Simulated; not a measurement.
# LiZr2N2: a trial structure relaxed, part 3 of 3

Aim: relax a trial structure of LiZr2N2 and see where it ends, then test the end with a random kick.

DFT PBE, scalar-relativistic, plane waves, PAW. The steps go on from the part before.

## (6) Changing settings: structure, mp_grid.shift [0.5, 0.5, 0.5], pseudopotentials.kind nc, pseudopotentials.accuracy standard

Input file input.yaml:

```yaml
crystal:
  lattice:
    - [-1.9766311501, 1.9766311501, 5.1716868468]
    - [1.9766311501, -1.9766311501, 5.1716868468]
    - [1.9766311501, 1.9766311501, -5.1716868468]
  atoms:
    - { symbol: Li, position: [0.0, 0.0, 0.0] }
    - { symbol: Zr, position: [0.3312701416, 0.3312701416, 0.0] }
    - { symbol: Zr, position: [0.6687298584, 0.6687298584, 0.0] }
    - { symbol: "N", position: [0.75, 0.25, 0.5] }
    - { symbol: "N", position: [0.25, 0.75, 0.5] }
basis:
  ecutwfc: 420
kpoints:
  mp_grid: { grid: [14, 14, 14], shift: [0.5, 0.5, 0.5] }
hamiltonian:
  xc: pbe
  pseudopotentials: { kind: nc, accuracy: standard }
scf:
  occupations: { method: gaussian, width: 0.1 }
output:
  forces: true
  eigenvalues: true
  stress: true
```

On the command line:

```
$ dft run input.yaml --threads 1 --pin off --max-ram 2560MiB --backend cpu --events-out ev --progress --plain --runs-dir out
```

What it wrote (excerpt; [...] marks lines left out):

```text
Warning: basis.ecutwfc = 420 eV is below the records' recommended 1142.878222 eV, and the density's cutoff is lower with it unless basis.ecutrho_ratio is high enough to keep the records' density cutoff: compare with a run at a higher cutoff
Warning: RAYON_NUM_THREADS=1 ignored (pool sized by the plan → 1); use --threads N
[...]
Pseudopotentials: kind: nc
Pseudopotential: Li, nc, valence charge 3, recommended cutoff 1006.821291 eV (normal), Li.nc.paw (PseudoDojo's, or run here from an input of PseudoDojo's; its table is named by hamiltonian.pseudopotentials.accuracy)
[...]
Fermi energy:    10.313305 eV
[...]
--- Forces (eV/Å), atoms counted from 1 ---
  atom   1  Li     0.00000000     0.00000000     0.00000000
  atom   2  Zr     0.00000000     0.00000000     0.17572585
  atom   3  Zr     0.00000000     0.00000000    -0.17572585
  atom   4  N      0.00000000    -0.00000000     0.00000000
  atom   5  N      0.00000000    -0.00000000     0.00000000
[...]
--- Stress (GPa, compression-positive) ---
        1.689589       0.000000       0.000000
        0.000000       1.689589       0.000000
        0.000000       0.000000       0.099463
  P = ⅓ Tr σ = 1.1595 GPa (11.595 kbar)
--- Band table (eV; the first three rows and the last of 240) ---
[... band rows left out ...]
[...]
```

Run time: 28 s. Hardware: 1 thread of Arm Neoverse V1, shared host; peak memory 0.47 GiB.

| run | ending | energy change | pressure (GPa) | gap (eV) | force (eV/Å) | cycles | time |
| --- | --- | --- | --- | --- | --- | --- | --- |
| step 5 | converged | - | 0.0 | 0.00 | 0.00 | - | 3 min |
| variant | converged | not comparable | 1.2 | 0.00 | 0.18 | 9 | 28 s |

Total energies don't compare across a change of potentials; the pressure goes from 0.0 to 1.2 GPa and the largest force goes from 0.00 to 0.18 eV/Å. The k-point mesh changed too. The cutoff is far under what these potentials recommend, so these values carry a basis error that can be large.

## (7) Reference for the kick test

Input file input.yaml:

```yaml
crystal:
  lattice:
    - [-3.9532623002, 0.0, 0.0]
    - [1.9766311501, 1.9766311501, -5.1716868468]
    - [0.0, -7.9065246004, 0.0]
  atoms:
    - { symbol: Li, position: [1.0, 1.0, 1.0] }
    - { symbol: Li, position: [0.0, 0.0, 0.5] }
    - { symbol: Zr, position: [0.6687298584, 0.3374597168, 0.8343649292] }
    - { symbol: Zr, position: [0.6687298584, 0.3374597168, 0.3343649292] }
    - { symbol: Zr, position: [0.3312701416, 0.6625402832, 0.6656350708] }
    - { symbol: Zr, position: [0.3312701416, 0.6625402832, 0.1656350708] }
    - { symbol: "N", position: [0.75, 0.5, 0.625] }
    - { symbol: "N", position: [0.75, 0.5, 0.125] }
    - { symbol: "N", position: [0.25, 0.5, 0.875] }
    - { symbol: "N", position: [0.25, 0.5, 0.375] }
basis:
  ecutwfc: 420
kpoints:
  mp_grid: { grid: [6, 6, 4] }
hamiltonian:
  xc: pbe
scf:
  occupations: { method: gaussian, width: 0.2 }
  lower_state_search: "off"
output:
  forces: true
  stress: true
  eigenvalues: true
```

On the command line:

```
$ dft run input.yaml --threads 1 --pin off --max-ram 2560MiB --backend cpu --events-out ev --progress --plain --runs-dir out
```

What it wrote (excerpt; [...] marks lines left out):

```text
Warning: RAYON_NUM_THREADS=1 ignored (pool sized by the plan → 1); use --threads N
[...]
Pseudopotentials: kind: paw
Pseudopotential: Li, paw, valence charge 3, recommended cutoff 420 eV (normal), Li.paw
Pseudopotential: Zr, paw, valence charge 12, recommended cutoff 420 eV (normal), Zr.paw
Pseudopotential: N, paw, valence charge 5, recommended cutoff 420 eV (normal), N.paw
Functional definition: PBE
[...]
Crystal: 10 atoms, lattice volume = 161.649 Å³
[...]
  atom   5  Zr     0.00000000     0.00011401     0.04720881
  atom   6  Zr     0.00000000     0.00011401     0.04720881
  atom   7  N      0.00000000     0.00028797    -0.02571747
  atom   8  N      0.00000000     0.00028797    -0.02571747
[...]
--- Stress (GPa, compression-positive) ---
        0.231093       0.000000       0.000000
        0.000000       0.026070      -0.001088
        0.000000      -0.001088      -0.166640
  P = ⅓ Tr σ = 0.0302 GPa (0.302 kbar)
--- Band table (eV; the first three rows and the last of 47) ---
[...]
```

Wall time 27 s (1 thread of Arm Neoverse V1, shared host); peak memory 0.54 GiB.

The cell holds 10 atoms, 2 times the relaxed one.

## (8) Kicked and relaxed without symmetry

Atoms are moved at random (σ = 0.1 Å a coordinate) and the cell is strained at random (σ = 1.5 % a component).

Input file input.yaml:

```yaml
crystal:
  lattice:
    - [-3.9505576709, -0.0564721317, -0.0121937961]
    - [1.9875628874, 2.0960691391, -5.171044113]
    - [-0.1129442633, -7.892185622, 0.1449107695]
  atoms:
    - { symbol: Li, position: [1.0171934619, 1.0031769552, 0.9970758135] }
    - { symbol: Li, position: [0.0280682843, -0.0231767542, 0.5074579259] }
    - { symbol: Zr, position: [0.6858752394, 0.3576522773, 0.8396105086] }
    - { symbol: Zr, position: [0.6461329134, 0.3373332704, 0.3431278101] }
    - { symbol: Zr, position: [0.2946096857, 0.6488238155, 0.6540267181] }
    - { symbol: Zr, position: [0.3101991304, 0.6355670998, 0.1621245797] }
    - { symbol: "N", position: [0.7317465166, 0.5103300068, 0.637895444] }
    - { symbol: "N", position: [0.7464273374, 0.5033286036, 0.1031222434] }
    - { symbol: "N", position: [0.275556899, 0.5212390976, 0.8678298368] }
    - { symbol: "N", position: [0.264190532, 0.505725628, 0.3877291199] }
basis:
  ecutwfc: 420
kpoints:
  mp_grid: { grid: [6, 6, 4] }
hamiltonian:
  xc: pbe
scf:
  occupations: { method: gaussian, width: 0.2 }
  lower_state_search: "off"
output:
  forces: true
  stress: true
  eigenvalues: true
relax:
  adjacent_minimum: "off"
  f_tol: 0.025
  max_steps: 60
  cell: { stress_tol: 0.25 }
```

On the command line:

```
$ dft run input.yaml --threads 1 --pin off --max-ram 2560MiB --backend cpu --events-out ev --progress --plain --runs-dir out
```

What it wrote:

```text
Warning: RAYON_NUM_THREADS=1 ignored (pool sized by the plan → 1); use --threads N
Engine: dft, aarch64-unknown-linux-gnu
Pseudopotentials: kind: paw
Pseudopotential: Li, paw, valence charge 3, recommended cutoff 420 eV (normal), Li.paw
Pseudopotential: Zr, paw, valence charge 12, recommended cutoff 420 eV (normal), Zr.paw
Pseudopotential: N, paw, valence charge 5, recommended cutoff 420 eV (normal), N.paw
Functional definition: PBE
  parameter kappa = 0.804
  parameter beta = 0.06672455060314922
  exchange = pbe_x(kappa = kappa, mu = beta*pi^2/3)
  correlation = pbe_c(beta = beta)
Crystal: 10 atoms, lattice volume = 160.197 Å³
Basis set: ecut = 420 eV, 3135 PW (Γ), exchange–correlation on 54×80×108 points (8 copies of the dense FFT grid, shifted against one another)
Bands: 47, of which v1, the nominal top of the filled ones, is band 37 counted from 1 (36 counted from 0)
Symmetry: 1 space group operations
Space group: P1 (ITA 1), of the structure as read, at distance tolerance 5.4e-5 Å
k-points: 76 of 144 (time reversal used)
Non-local potential: Li, projectors of the file, l = 0: 3, l = 1: 2, l = 2: 1
Non-local potential: Zr, projectors of the file, l = 0: 3, l = 1: 2, l = 2: 2, l = 3: 2
Non-local potential: N, projectors of the file, l = 0: 2, l = 1: 2, l = 2: 1
PAW form: soft (Blöchl's): semilocal exchange-correlation on the pseudo side does not see the compensation charge
PAW one-centre angular grid: Li, 110 points (default); XC on 64 Gauss nodes
PAW one-centre angular grid: Zr, 590 points (default); XC on 64 Gauss nodes
PAW one-centre angular grid: N, 110 points (default); XC on 64 Gauss nodes
Initial density: superposition of atomic densities (neutral atoms: chi_scale 0, normalization atom), corrected by the library's trained network
Initial wavefunctions: pseudopotential atomic-orbital guess
Functional: x = pbe(κ = 0.804, μ = 0.2195149727645171), c = pbe(β = 0.06672455060314922)
SCF iter   1: F=—  HF=-18689.566618 eV  |F-HF|=—  |Δ(HF+E_count)|=         —  Δρ=5.66e-3  dr2=5.94e-2  ethr=1.77e-3  ⟨swp⟩=6.7  Hψ=15125  notcnv=0
preconditioner: auto → Kerker (q_TF=auto, 2.399 Å⁻¹)  [metal: Δε(μ)=0.010 eV  Ē_g=7.871 eV  σ=0.200 eV  W_gap=0.03  n_scr=38 (ndim 8)  ℏωp=18.1 eV  f_vac=0.000  D(μ)=3.65/eV (n_scr^D=22)]
SCF iter   2: F=—  HF=-18689.559510 eV  |F-HF|=—  |Δ(HF+E_count)|=   7.11e-3  Δρ=2.46e-3  dr2=1.25e-2  ethr=8.03e-5  ⟨swp⟩=2.0  Hψ=5090  notcnv=0
SCF iter   3: F=—  HF=-18689.558646 eV  |F-HF|=—  |Δ(HF+E_count)|=   8.64e-4  Δρ=1.16e-3  dr2=4.63e-3  ethr=1.69e-5  ⟨swp⟩=1.7  Hψ=3458  notcnv=0
SCF iter   4: F=—  HF=-18689.557922 eV  |F-HF|=—  |Δ(HF+E_count)|=   7.25e-4  Δρ=3.24e-4  dr2=2.55e-4  ethr=6.26e-6  ⟨swp⟩=2.2  Hψ=4663  notcnv=0
SCF iter   5: F=—  HF=-18689.557884 eV  |F-HF|=—  |Δ(HF+E_count)|=   3.73e-5  Δρ=1.42e-4  dr2=5.33e-5  ethr=3.44e-7  ⟨swp⟩=2.0  Hψ=4717  notcnv=0
SCF iter   6: F=—  HF=-18689.557909 eV  |F-HF|=—  |Δ(HF+E_count)|=   2.47e-5  Δρ=6.77e-5  dr2=9.70e-6  ethr=7.21e-8  ⟨swp⟩=2.0  Hψ=4851  notcnv=0
SCF iter   7: F=—  HF=-18689.557908 eV  |F-HF|=—  |Δ(HF+E_count)|=   1.23e-6  Δρ=2.12e-5  dr2=1.28e-6  ethr=1.31e-8  ⟨swp⟩=2.0  Hψ=4834  notcnv=0
SCF iter   8: F=—  HF=-18689.557908 eV  |F-HF|=—  |Δ(HF+E_count)|=   5.67e-8  Δρ=6.01e-6  dr2=1.11e-7  ethr=1.74e-9  ⟨swp⟩=2.0  Hψ=4582  notcnv=0
SCF iter   9: F=-18689.557908 eV  HF=-18689.557908 eV  |F-HF|=2.87e-8  |Δ(HF+E_count)|=   6.26e-9  Δρ=4.39e-6  dr2=3.85e-8  ethr=1.35e-10  ⟨swp⟩=9.9  Hψ=13086  notcnv=0
SCF 1 converged in 9 iterations: F = -18689.557908 eV  dr2 = 3.85e-8
relax step   1: F+E_penalty+E_count = -18689.55790784 eV  Δ(F+E_penalty+E_count) = +0.000e0 eV  max|allowed force component| = 4.136e0 eV/Å  Δτ_max = 0.0000 Å  P = +8.561 GPa  Ω = 160.197 Å³  (9 SCF iters, dr2 threshold 1.00e-7 eV, accepted)
Crystal: 10 atoms, lattice volume = 159.586 Å³
Basis set: ecut = 420 eV, 3131 PW (Γ), exchange–correlation on 54×80×108 points (8 copies of the dense FFT grid, shifted against one another)
Initial density: handed on by an earlier stage of this run
Initial wavefunctions: those handed on with the density
iter 1 solved again at ethr=1.10e-3 eV; its pass at ethr=3.10e-3 eV (dr2=8.11e-1 eV) is discarded
SCF iter   1: F=—  HF=-18690.859337 eV  |F-HF|=—  |Δ(HF+E_count)|=         —  Δρ=2.10e-2  dr2=8.11e-1  ethr=1.10e-3  ⟨swp⟩=1.0  Hψ=20252  notcnv=0
preconditioner: auto → Kerker (q_TF=auto, 2.400 Å⁻¹)  [metal: Δε(μ)=0.012 eV  Ē_g=7.543 eV  σ=0.200 eV  W_gap=0.03  n_scr=34 (ndim 8)  ℏωp=18.1 eV  f_vac=0.000  D(μ)=3.35/eV (n_scr^D=20)]
SCF iter   2: F=—  HF=-18690.745586 eV  |F-HF|=—  |Δ(HF+E_count)|=   1.14e-1  Δρ=1.01e-2  dr2=1.97e-1  ethr=1.10e-3  ⟨swp⟩=2.0  Hψ=4344  notcnv=0
SCF iter   3: F=—  HF=-18690.711788 eV  |F-HF|=—  |Δ(HF+E_count)|=   3.38e-2  Δρ=4.50e-3  dr2=7.24e-2  ethr=2.66e-4  ⟨swp⟩=2.4  Hψ=5592  notcnv=0
SCF iter   4: F=—  HF=-18690.696772 eV  |F-HF|=—  |Δ(HF+E_count)|=   1.50e-2  Δρ=1.43e-3  dr2=7.38e-3  ethr=9.78e-5  ⟨swp⟩=2.0  Hψ=4438  notcnv=0
SCF iter   5: F=—  HF=-18690.694877 eV  |F-HF|=—  |Δ(HF+E_count)|=   1.89e-3  Δρ=4.07e-4  dr2=4.47e-4  ethr=9.97e-6  ⟨swp⟩=2.1  Hψ=4558  notcnv=0
SCF iter   6: F=—  HF=-18690.694777 eV  |F-HF|=—  |Δ(HF+E_count)|=   9.97e-5  Δρ=2.48e-4  dr2=1.21e-4  ethr=6.04e-7  ⟨swp⟩=2.0  Hψ=4941  notcnv=0  defer=1
SCF iter   7: F=—  HF=-18690.694762 eV  |F-HF|=—  |Δ(HF+E_count)|=   1.48e-5  Δρ=1.13e-4  dr2=2.57e-5  ethr=1.63e-7  ⟨swp⟩=2.0  Hψ=4792  notcnv=0  defer=1
SCF iter   8: F=—  HF=-18690.694759 eV  |F-HF|=—  |Δ(HF+E_count)|=   3.52e-6  Δρ=2.63e-5  dr2=2.19e-6  ethr=3.47e-8  ⟨swp⟩=2.0  Hψ=4332  notcnv=0  defer=1
SCF iter   9: F=-18690.694759 eV  HF=-18690.694759 eV  |F-HF|=8.39e-8  |Δ(HF+E_count)|=   1.97e-7  Δρ=7.01e-6  dr2=1.61e-7  ethr=1.35e-9  ⟨swp⟩=10.5  Hψ=15007  notcnv=0
SCF 2 converged in 9 iterations: F = -18690.694759 eV  dr2 = 1.61e-7
relax step   2: F+E_penalty+E_count = -18690.69475859 eV  Δ(F+E_penalty+E_count) = -1.137e0 eV  max|allowed force component| = 1.406e0 eV/Å  Δτ_max = 0.1955 Å  P = -0.128 GPa  Ω = 159.586 Å³  energy of the carried Pulay correction = +9.514e-4 eV  (9 SCF iters, dr2 threshold 1.00e-6 eV, accepted)
Crystal: 10 atoms, lattice volume = 161.383 Å³
Basis set: ecut = 420 eV, 3169 PW (Γ), exchange–correlation on 54×80×108 points (8 copies of the dense FFT grid, shifted against one another)
iter 1 solved again at ethr=4.01e-4 eV; its pass at ethr=3.10e-3 eV (dr2=2.97e-1 eV) is discarded
SCF iter   1: F=—  HF=-18690.977875 eV  |F-HF|=—  |Δ(HF+E_count)|=         —  Δρ=7.09e-3  dr2=2.94e-1  ethr=4.01e-4  ⟨swp⟩=1.0  Hψ=17004  notcnv=0
preconditioner: auto → Kerker (q_TF=auto, 2.396 Å⁻¹)  [metal: Δε(μ)=0.029 eV  Ē_g=7.727 eV  σ=0.200 eV  W_gap=0.08  n_scr=36 (ndim 8)  ℏωp=18.0 eV  f_vac=0.000  D(μ)=3.39/eV (n_scr^D=20)]
SCF iter   2: F=—  HF=-18690.948259 eV  |F-HF|=—  |Δ(HF+E_count)|=   2.96e-2  Δρ=3.75e-3  dr2=8.33e-2  ethr=3.98e-4  ⟨swp⟩=1.0  Hψ=3573  notcnv=0
SCF iter   3: F=—  HF=-18690.935706 eV  |F-HF|=—  |Δ(HF+E_count)|=   1.26e-2  Δρ=1.92e-3  dr2=1.12e-2  ethr=1.13e-4  ⟨swp⟩=2.4  Hψ=4223  notcnv=0
SCF iter   4: F=—  HF=-18690.933719 eV  |F-HF|=—  |Δ(HF+E_count)|=   1.99e-3  Δρ=6.11e-4  dr2=1.39e-3  ethr=1.52e-5  ⟨swp⟩=2.0  Hψ=4988  notcnv=0
SCF iter   5: F=—  HF=-18690.933412 eV  |F-HF|=—  |Δ(HF+E_count)|=   3.07e-4  Δρ=2.16e-4  dr2=1.03e-4  ethr=1.88e-6  ⟨swp⟩=2.1  Hψ=4668  notcnv=0
SCF iter   6: F=—  HF=-18690.933225 eV  |F-HF|=—  |Δ(HF+E_count)|=   1.88e-4  Δρ=5.52e-5  dr2=7.26e-6  ethr=1.39e-7  ⟨swp⟩=3.0  Hψ=6207  notcnv=0
SCF iter   7: F=—  HF=-18690.933225 eV  |F-HF|=—  |Δ(HF+E_count)|=   6.75e-8  Δρ=2.61e-5  dr2=1.12e-6  ethr=1.35e-9  ⟨swp⟩=8.0  Hψ=14667  notcnv=0
SCF iter   8: F=-18690.933224 eV  HF=-18690.933225 eV  |F-HF|=2.30e-7  |Δ(HF+E_count)|=   1.39e-7  Δρ=1.18e-5  dr2=3.10e-7  ethr=1.35e-9  ⟨swp⟩=4.2  Hψ=9688  notcnv=0
SCF 3 converged in 8 iterations: F = -18690.933224 eV  dr2 = 3.10e-7
relax step   3: F+E_penalty+E_count = -18690.93322442 eV  Δ(F+E_penalty+E_count) = -2.385e-1 eV  max|allowed force component| = 7.171e-1 eV/Å  Δτ_max = 0.0919 Å  P = -0.596 GPa  Ω = 161.383 Å³  energy of the carried Pulay correction = -1.835e-3 eV  (8 SCF iters, dr2 threshold 1.00e-6 eV, accepted)
[... 13 lines left out ...]
relax step   4: F+E_penalty+E_count = -18691.03628668 eV  Δ(F+E_penalty+E_count) = -1.031e-1 eV  max|allowed force component| = 1.085e-1 eV/Å  Δτ_max = 0.1142 Å  P = +0.793 GPa  Ω = 160.708 Å³  energy of the carried Pulay correction = -7.921e-4 eV  (8 SCF iters, dr2 threshold 1.00e-6 eV, accepted)
[... 11 lines left out ...]
relax step   5: F+E_penalty+E_count = -18691.03850153 eV  Δ(F+E_penalty+E_count) = -2.215e-3 eV  max|allowed force component| = 5.960e-2 eV/Å  Δτ_max = 0.0195 Å  P = +0.031 GPa  Ω = 161.830 Å³  energy of the carried Pulay correction = -2.522e-3 eV  (6 SCF iters, dr2 threshold 1.00e-6 eV, accepted)
Crystal: 10 atoms, lattice volume = 161.739 Å³
iter 1 solved again at ethr=7.65e-7 eV; its pass at ethr=3.10e-3 eV (dr2=5.66e-4 eV) is discarded
SCF iter   1: F=—  HF=-18691.039849 eV  |F-HF|=—  |Δ(HF+E_count)|=         —  Δρ=5.14e-4  dr2=5.84e-4  ethr=7.65e-7  ⟨swp⟩=2.1  Hψ=15304  notcnv=0
preconditioner: auto → Kerker (q_TF=auto, 2.395 Å⁻¹)  [metal: Δε(μ)=0.016 eV  Ē_g=7.746 eV  σ=0.200 eV  W_gap=0.04  n_scr=34 (ndim 8)  ℏωp=18.0 eV  f_vac=0.000  D(μ)=3.33/eV (n_scr^D=20)]
SCF iter   2: F=—  HF=-18691.039776 eV  |F-HF|=—  |Δ(HF+E_count)|=   7.29e-5  Δρ=2.62e-4  dr2=1.74e-4  ethr=7.65e-7  ⟨swp⟩=2.0  Hψ=4338  notcnv=0
SCF iter   3: F=—  HF=-18691.039590 eV  |F-HF|=—  |Δ(HF+E_count)|=   1.86e-4  Δρ=1.39e-4  dr2=4.94e-5  ethr=2.35e-7  ⟨swp⟩=2.2  Hψ=4651  notcnv=0
SCF iter   4: F=—  HF=-18691.039580 eV  |F-HF|=—  |Δ(HF+E_count)|=   9.37e-6  Δρ=3.56e-5  dr2=3.94e-6  ethr=6.68e-8  ⟨swp⟩=2.0  Hψ=4965  notcnv=0
SCF iter   5: F=—  HF=-18691.039580 eV  |F-HF|=—  |Δ(HF+E_count)|=   6.99e-7  Δρ=1.06e-5  dr2=3.05e-7  ethr=5.33e-9  ⟨swp⟩=2.5  Hψ=4946  notcnv=0
SCF iter   6: F=-18691.039580 eV  HF=-18691.039580 eV  |F-HF|=1.72e-8  |Δ(HF+E_count)|=   2.52e-8  Δρ=3.80e-6  dr2=3.39e-8  ethr=3.00e-10  ⟨swp⟩=5.2  Hψ=11320  notcnv=0
SCF 6 converged in 6 iterations: F = -18691.039580 eV  dr2 = 3.39e-8
relax step   6: F+E_penalty+E_count = -18691.03957966 eV  Δ(F+E_penalty+E_count) = -1.078e-3 eV  max|allowed force component| = 3.675e-2 eV/Å  Δτ_max = 0.0084 Å  P = -0.062 GPa  Ω = 161.739 Å³  energy of the carried Pulay correction = -2.382e-3 eV  (6 SCF iters, dr2 threshold 2.22e-7 eV, accepted)
Crystal: 10 atoms, lattice volume = 161.660 Å³
Basis set: ecut = 420 eV, 3171 PW (Γ), exchange–correlation on 54×80×108 points (8 copies of the dense FFT grid, shifted against one another)
iter 1 solved again at ethr=5.50e-7 eV; its pass at ethr=3.10e-3 eV (dr2=4.07e-4 eV) is discarded
SCF iter   1: F=—  HF=-18691.040331 eV  |F-HF|=—  |Δ(HF+E_count)|=         —  Δρ=4.22e-4  dr2=4.02e-4  ethr=5.50e-7  ⟨swp⟩=2.2  Hψ=15308  notcnv=0
preconditioner: auto → Kerker (q_TF=auto, 2.395 Å⁻¹)  [metal: Δε(μ)=0.009 eV  Ē_g=7.750 eV  σ=0.200 eV  W_gap=0.03  n_scr=34 (ndim 8)  ℏωp=18.0 eV  f_vac=0.000  D(μ)=3.35/eV (n_scr^D=20)]
SCF iter   2: F=—  HF=-18691.040291 eV  |F-HF|=—  |Δ(HF+E_count)|=   3.97e-5  Δρ=2.46e-4  dr2=1.45e-4  ethr=5.43e-7  ⟨swp⟩=1.0  Hψ=3572  notcnv=0
SCF iter   3: F=—  HF=-18691.040276 eV  |F-HF|=—  |Δ(HF+E_count)|=   1.49e-5  Δρ=1.45e-4  dr2=4.41e-5  ethr=1.96e-7  ⟨swp⟩=2.0  Hψ=4711  notcnv=0
SCF iter   4: F=—  HF=-18691.040101 eV  |F-HF|=—  |Δ(HF+E_count)|=   1.75e-4  Δρ=3.31e-5  dr2=3.31e-6  ethr=5.96e-8  ⟨swp⟩=2.0  Hψ=4940  notcnv=0
SCF iter   5: F=—  HF=-18691.040100 eV  |F-HF|=—  |Δ(HF+E_count)|=   4.79e-7  Δρ=1.28e-5  dr2=4.01e-7  ethr=4.47e-9  ⟨swp⟩=2.1  Hψ=4031  notcnv=0
```

Wall time 8.4 min (1 thread of Arm Neoverse V1, shared host).

It was stopped at the time limit.

## (9) Summary of results

The summary covers parts 1 to 3. Changes of volume or cell count from the first structure of part 1.

| quantity | value |
| --- | --- |
| symmetry at the end (tolerance 0.05 Å) | space group I4/mmm (No. 139) |
| conventional cell | a = 3.953 Å, b = 3.953 Å, c = 10.343 Å, α = 90.00°, β = 90.00°, γ = 90.00° |
| volume | 16.16 Å³/atom |
| energy over the elements (uncorrected; H, N, O, F and Cl as molecules) | -1.03 eV/atom |
| gap on the mesh | none (metal) |

In words: The space group I4/mmm (No. 139) is kept, and the volume per atom grows by 21.8 % from the first guess. It lies below the elements, which doesn't yet make it stable: competing phases were not computed in this session. No finished test with a distortion of lower symmetry is shown, so the end may be a saddle point. A spin-polarised run here lost its starting moments, which speaks against magnetism, though one start doesn't rule it out. Other magnetic orders were not searched.
